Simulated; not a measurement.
# ZrCu: energies, forces and stress near the listed structure, part 2 of 2

Aim: see how energy, forces, stress and gap of ZrCu answer to moves of single atoms, random distortions, distortions that keep the symmetry, other functionals. Nothing is relaxed unless a step says so.

DFT PBE, scalar-relativistic, plane waves, PAW. The steps go on from the part before.

### Step 6. One atom moved

Against the listed cell: atom 1 (Zr) moved by 0.15 Å.

File input.yaml:

```yaml
crystal:
  lattice:
    - [3.25266425, 0.0, 0.0]
    - [0.0, 3.25266425, 0.0]
    - [0.0, 0.0, 3.25266425]
  atoms:
    - { symbol: Zr, position: [0.5461160416, 0.5, 0.5] }
    - { symbol: Cu, position: [0.0, 0.0, 0.0] }
basis:
  ecutwfc: 420
kpoints:
  mp_grid: { grid: [12, 12, 12] }
hamiltonian:
  xc: pbe
scf:
  occupations: { method: gaussian, width: 0.1 }
output:
  forces: true
  stress: true
  eigenvalues: true
```

Run with:

```bash
$ dft run input.yaml --threads 1 --pin off --max-ram 1331MiB --backend cpu --events-out ev --progress --plain --runs-dir out
```

Output, shortened:

```text
Warning: RAYON_NUM_THREADS=1 ignored (pool sized by the plan → 1); use --threads N
[...]
Pseudopotentials: kind: paw
Pseudopotential: Zr, paw, valence charge 12, recommended cutoff 420 eV (normal), Zr.paw
Pseudopotential: Cu, paw, valence charge 19, recommended cutoff 420 eV (normal), Cu.paw
Functional definition: PBE
[...]
Crystal: 2 atoms, lattice volume = 34.413 Å³
Basis set: ecut = 420 eV, 691 PW (Γ), exchange–correlation on 48×48×48 points (8 copies of the dense FFT grid, shifted against one another)
Bands: 20, of which v1, the nominal top of the filled ones, is band 16 counted from 1 (15 counted from 0)
Symmetry: 8 space group operations
Space group: P4mm (ITA 99), of the structure as read, at distance tolerance 3.3e-5 Å
k-points: 196 of 1728 (time reversal used)
[...]
SCF iter   1: F=—  HF=-10809.214760 eV  |F-HF|=—  |Δ(HF+E_count)|=         —  Δρ=3.58e-3  dr2=2.65e-3  ethr=1.77e-3  ⟨swp⟩=4.1  Hψ=14964  notcnv=0
[...]
SCF iter   6: F=-10809.214660 eV  HF=-10809.214660 eV  |F-HF|=4.48e-9  |Δ(HF+E_count)|=   1.22e-7  Δρ=9.58e-6  dr2=1.54e-8  ethr=3.23e-10  ⟨swp⟩=4.3  Hψ=13548  notcnv=0
[...]
SCF converged after 6 iterations
Free energy (F): -10809.214660 eV
[...]
E sigma→0 (E₀):  -10809.206142 eV
Entropy (-TS):   -0.017036 eV (-8.518 meV/atom)
Fermi energy:    15.285924 eV
[...]
--- Forces (eV/Å), atoms counted from 1 ---
  atom   1  Zr    -0.50256430     0.00000000     0.00000000
  atom   2  Cu     0.50253134     0.00000000     0.00000000
[...]
--- Stress (GPa, compression-positive) ---
        2.610873       0.000000       0.000000
        0.000000       2.863358       0.000000
        0.000000       0.000000       2.863358
  P = ⅓ Tr σ = 2.7792 GPa (27.792 kbar)
--- Band table (eV; the first three rows and the last of 196) ---
  k-point 0: bands = ["-97.6703", "-55.0344", "-55.0344", "-55.0127", "-33.5073", "-11.3365", "-11.3365", "-11.3200", "8.0680", "11.1171", "11.1865", "12.2308", "12.2713", "12.2713", "15.1255", "15.2223", "19.2525", "19.2525", "19.2835", "22.2117"]
[...]
```

It took 4.7 s on 1 thread of an x86-64 CPU, shared host; peak memory 0.46 GiB.

Sizes of the forces (eV/Å): Zr1 0.50, Cu2 0.50.

### Step 7. A random distortion, cell strained

What differs from the listed cell: strain xx, yy, zz, yz, xz, xy = +2.7, -2.3, -1.3, -1.4, -0.8, +2.0 %; atoms moved by 0.25 Å root mean square, at most 0.25 Å.

File input.yaml:

```yaml
crystal:
  lattice:
    - [3.340095865, 0.0663218241, -0.0261839472]
    - [0.0663218241, 3.177690339, -0.0451144531]
    - [-0.0261839472, -0.0451144531, 3.2097941352]
  atoms:
    - { symbol: Zr, position: [0.5641381907, 0.4914285651, 0.5414736934] }
    - { symbol: Cu, position: [-0.0641381907, 0.0085714349, -0.0414736934] }
basis:
  ecutwfc: 420
kpoints:
  mp_grid: { grid: [12, 12, 12] }
hamiltonian:
  xc: pbe
scf:
  occupations: { method: gaussian, width: 0.1 }
output:
  forces: true
  stress: true
  eigenvalues: true
  populations: true
```

Run with:

```bash
$ dft run input.yaml --threads 1 --pin off --max-ram 1331MiB --backend cpu --events-out ev --progress --plain --runs-dir out
```

Output, shortened:

```text
Warning: RAYON_NUM_THREADS=1 ignored (pool sized by the plan → 1); use --threads N
[...]
[... 4 set-up lines as earlier in the session ...]
[...]
Crystal: 2 atoms, lattice volume = 34.045 Å³
Basis set: ecut = 420 eV, 669 PW (Γ), exchange–correlation on 48×48×48 points (8 copies of the dense FFT grid, shifted against one another)
Bands: 20, of which v1, the nominal top of the filled ones, is band 16 counted from 1 (15 counted from 0)
[... 2 set-up lines as earlier in the session ...]
k-points: 868 of 1728 (time reversal used)
[...]
SCF converged after 6 iterations
Free energy (F): -10808.644743 eV
[...]
E sigma→0 (E₀):  -10808.639102 eV
Entropy (-TS):   -0.011282 eV (-5.641 meV/atom)
Fermi energy:    15.459527 eV
[...]
--- Forces (eV/Å), atoms counted from 1 ---
  atom   1  Zr    -2.23340591     0.52546647    -1.61693056
  atom   2  Cu     2.23337382    -0.52545759     1.61695602
[...]
--- Stress (GPa, compression-positive) ---
        8.545799      -3.708096       7.913450
       -3.708098      16.371249      -0.154011
        7.913452      -0.154010      13.664719
  P = ⅓ Tr σ = 12.8606 GPa (128.606 kbar)
--- Band table (eV; the first three rows and the last of 868) ---
  k-point 0: bands = ["-97.9034", "-55.3226", "-55.2815", "-55.1750", "-33.2139", "-11.1450", "-11.0429", "-11.0174", "8.3013", "10.7851", "11.1660", "11.7826", "12.0762", "12.1991", "14.7809", "15.2791", "19.2447", "19.2828", "19.6569", "22.9056"]
[...]
--- Löwdin populations: 2 sites ---
  site symbol       q [e]
     0     Zr     12.2163
     1     Cu     18.5524
  spilling = 0.007460 (of n_electrons = 31.000000)
```

Wall time 27 s (1 thread of an x86-64 CPU, shared host); peak memory 0.83 GiB.

Site by site:

```tsv
atom	Löwdin electrons
Zr1	12.22
Cu2	18.55
```

The Löwdin counts miss 0.23 of the 31 electrons, which the atomic orbitals do not span, so they are no charges.

### Step 8. A random distortion, cell strained

What differs from the listed cell: strain xx, yy, zz, yz, xz, xy = +3.1, +3.5, +3.2, -0.3, -0.5, +0.3 %; atoms moved by 0.15 Å root mean square, at most 0.15 Å.

File input.yaml:

```yaml
crystal:
  lattice:
    - [3.3542774812, 0.0099531526, -0.0162633212]
    - [0.0099531526, 3.367125505, -0.009367673]
    - [-0.0162633212, -0.009367673, 3.3556110735]
  atoms:
    - { symbol: Zr, position: [0.4964521392, 0.4613762779, 0.4750512215] }
    - { symbol: Cu, position: [0.0035478608, 0.0386237221, 0.0249487785] }
basis:
  ecutwfc: 420
kpoints:
  mp_grid: { grid: [12, 12, 12] }
hamiltonian:
  xc: pbe
scf:
  occupations: { method: gaussian, width: 0.1 }
output:
  forces: true
  stress: true
  eigenvalues: true
```

Run with:

```bash
$ dft run input.yaml --threads 1 --pin off --max-ram 1331MiB --backend cpu --events-out ev --progress --plain --runs-dir out
```

Output, shortened:

```text
Warning: RAYON_NUM_THREADS=1 ignored (pool sized by the plan → 1); use --threads N
[...]
[... 4 set-up lines as earlier in the session ...]
[...]
Crystal: 2 atoms, lattice volume = 37.898 Å³
Basis set: ecut = 420 eV, 739 PW (Γ), exchange–correlation on 48×48×48 points (8 copies of the dense FFT grid, shifted against one another)
Bands: 20, of which v1, the nominal top of the filled ones, is band 16 counted from 1 (15 counted from 0)
[... 1 set-up line as earlier in the session ...]
Space group: P1 (ITA 1), of the structure as read, at distance tolerance 3.4e-5 Å
k-points: 868 of 1728 (time reversal used)
[...]
SCF iter   1: F=—  HF=-10809.071207 eV  |F-HF|=—  |Δ(HF+E_count)|=         —  Δρ=2.85e-3  dr2=1.65e-3  ethr=1.77e-3  ⟨swp⟩=4.1  Hψ=66320  notcnv=0
[...]
SCF iter   6: F=-10809.071406 eV  HF=-10809.071406 eV  |F-HF|=5.11e-8  |Δ(HF+E_count)|=   8.08e-8  Δρ=6.98e-6  dr2=1.64e-8  ethr=3.23e-10  ⟨swp⟩=3.1  Hψ=62686  notcnv=0
[...]
SCF converged after 6 iterations
Free energy (F): -10809.071406 eV
[...]
E sigma→0 (E₀):  -10809.063913 eV
Entropy (-TS):   -0.014987 eV (-7.493 meV/atom)
Fermi energy:    13.602224 eV
[...]
--- Forces (eV/Å), atoms counted from 1 ---
  atom   1  Zr     0.06980037     0.61061409     0.44250936
  atom   2  Cu    -0.06980766    -0.61066762    -0.44254949
[...]
--- Stress (GPa, compression-positive) ---
       -5.526921       0.113500       0.583033
        0.113500      -5.855767       1.960256
        0.583033       1.960258      -5.702417
  P = ⅓ Tr σ = -5.6950 GPa (-56.950 kbar)
--- Band table (eV; the first three rows and the last of 868) ---
  k-point 0: bands = ["-99.2051", "-56.5836", "-56.5719", "-56.5326", "-35.4196", "-13.2847", "-13.2779", "-13.2546", "6.7917", "9.7705", "9.9009", "10.6510", "10.7665", "10.7961", "13.3189", "13.5126", "17.0683", "17.0798", "17.1500", "20.1660"]
[...]
```

Wall time 22 s (1 thread of an x86-64 CPU, shared host); peak memory 0.89 GiB.

Sizes of the forces (eV/Å): Zr1 0.76, Cu2 0.76.

### Step 9. A random distortion, cell strained

Against the listed cell: strain xx, yy, zz, yz, xz, xy = -4.9, -1.0, -3.1, +1.3, -1.2, -1.0 %; atoms moved by 0.10 Å root mean square, at most 0.10 Å.

File input.yaml:

```yaml
crystal:
  lattice:
    - [3.091982636, -0.0341529746, -0.0404306166]
    - [-0.0341529746, 3.2201376075, 0.0419918955]
    - [-0.0404306166, 0.0419918955, 3.153132724]
  atoms:
    - { symbol: Zr, position: [0.4780180202, 0.5097643032, 0.4808526195] }
    - { symbol: Cu, position: [0.0219819798, -0.0097643032, 0.0191473805] }
basis:
  ecutwfc: 420
kpoints:
  mp_grid: { grid: [12, 12, 12] }
hamiltonian:
  xc: pbe
scf:
  occupations: { method: gaussian, width: 0.1 }
output:
  forces: true
  stress: true
  eigenvalues: true
```

Run with:

```bash
$ dft run input.yaml --threads 1 --pin off --max-ram 1331MiB --backend cpu --events-out ev --progress --plain --runs-dir out
```

Output, shortened:

```text
Warning: RAYON_NUM_THREADS=1 ignored (pool sized by the plan → 1); use --threads N
[...]
[... 4 set-up lines as earlier in the session ...]
[...]
Crystal: 2 atoms, lattice volume = 31.380 Å³
Basis set: ecut = 420 eV, 623 PW (Γ), exchange–correlation on 48×48×48 points (8 copies of the dense FFT grid, shifted against one another)
Bands: 20, of which v1, the nominal top of the filled ones, is band 16 counted from 1 (15 counted from 0)
[... 2 set-up lines as earlier in the session ...]
k-points: 868 of 1728 (time reversal used)
[...]
SCF iter   1: F=—  HF=-10808.976636 eV  |F-HF|=—  |Δ(HF+E_count)|=         —  Δρ=4.04e-3  dr2=3.15e-3  ethr=1.77e-3  ⟨swp⟩=4.1  Hψ=66303  notcnv=0
[...]
SCF iter   6: F=-10808.976500 eV  HF=-10808.976500 eV  |F-HF|=7.77e-9  |Δ(HF+E_count)|=   1.06e-7  Δρ=1.16e-5  dr2=2.38e-8  ethr=3.23e-10  ⟨swp⟩=4.3  Hψ=59479  notcnv=0
[...]
SCF converged after 6 iterations
Free energy (F): -10808.976500 eV
[...]
E sigma→0 (E₀):  -10808.969250 eV
Entropy (-TS):   -0.014499 eV (-7.250 meV/atom)
Fermi energy:    17.020235 eV
[...]
--- Forces (eV/Å), atoms counted from 1 ---
  atom   1  Zr     0.75041727    -0.36964895     0.72256801
  atom   2  Cu    -0.75035958     0.36970141    -0.72257731
[...]
--- Stress (GPa, compression-positive) ---
       18.076494       0.405570       2.583322
        0.405570      18.022132      -2.284801
        2.583323      -2.284801      17.506004
  P = ⅓ Tr σ = 17.8682 GPa (178.682 kbar)
--- Band table (eV; the first three rows and the last of 868) ---
  k-point 0: bands = ["-96.2078", "-53.5913", "-53.5701", "-53.5319", "-31.5191", "-9.3851", "-9.3110", "-9.2331", "9.4666", "12.3545", "12.4588", "13.5830", "13.6965", "13.8196", "16.7653", "16.9828", "21.3390", "21.4562", "21.5787", "23.9722"]
[...]
```

Run time: 20 s. Hardware: 1 thread of an x86-64 CPU, shared host; peak memory 0.82 GiB.

### Step 10. Results

The summary covers parts 1 to 2.

| step | case | energy (meV/atom) | pressure (GPa) | largest force (eV/Å) | gap on the mesh (eV) |
| --- | --- | --- | --- | --- | --- |
| 2 | a single atom displaced | +0.0 | 2.8 | 0.50 | 0.00 |
| 3 | a random distortion, cell strained | +284.4 | 13.7 | 2.98 | 0.00 |
| 4 | a change within the space group | +68.6* | -11.3 | 0.00 | 0.00 |
| 5 | functional and cell changed: LDA | n/a | 10.1 | 0.00 | 0.00 |
| 6 | one atom moved | -0.0 | 2.8 | 0.50 | 0.00 |
| 7 | a random distortion, cell strained | +283.5 | 12.9 | 2.81 | 0.00 |
| 8 | a random distortion, cell strained | +71.1 | -5.7 | 0.76 | 0.00 |
| 9 | a random distortion, cell strained | +118.4 | 17.9 | 1.11 | 0.00 |

Energies are counted from step 2, with the smearing taken to zero; a star marks another k mesh, which can shift energies by itself, so starred rows don't rank against the others. Other atoms or functionals have another zero of energy (n/a). A gap of 0.00 means none on the mesh at this level.

Among the distorted cells of the listed formula and level the largest force, 2.98 eV/Å, comes in step 3, shared by 2 atoms. The distorted cells of the listed formula and level show no gap on the mesh.
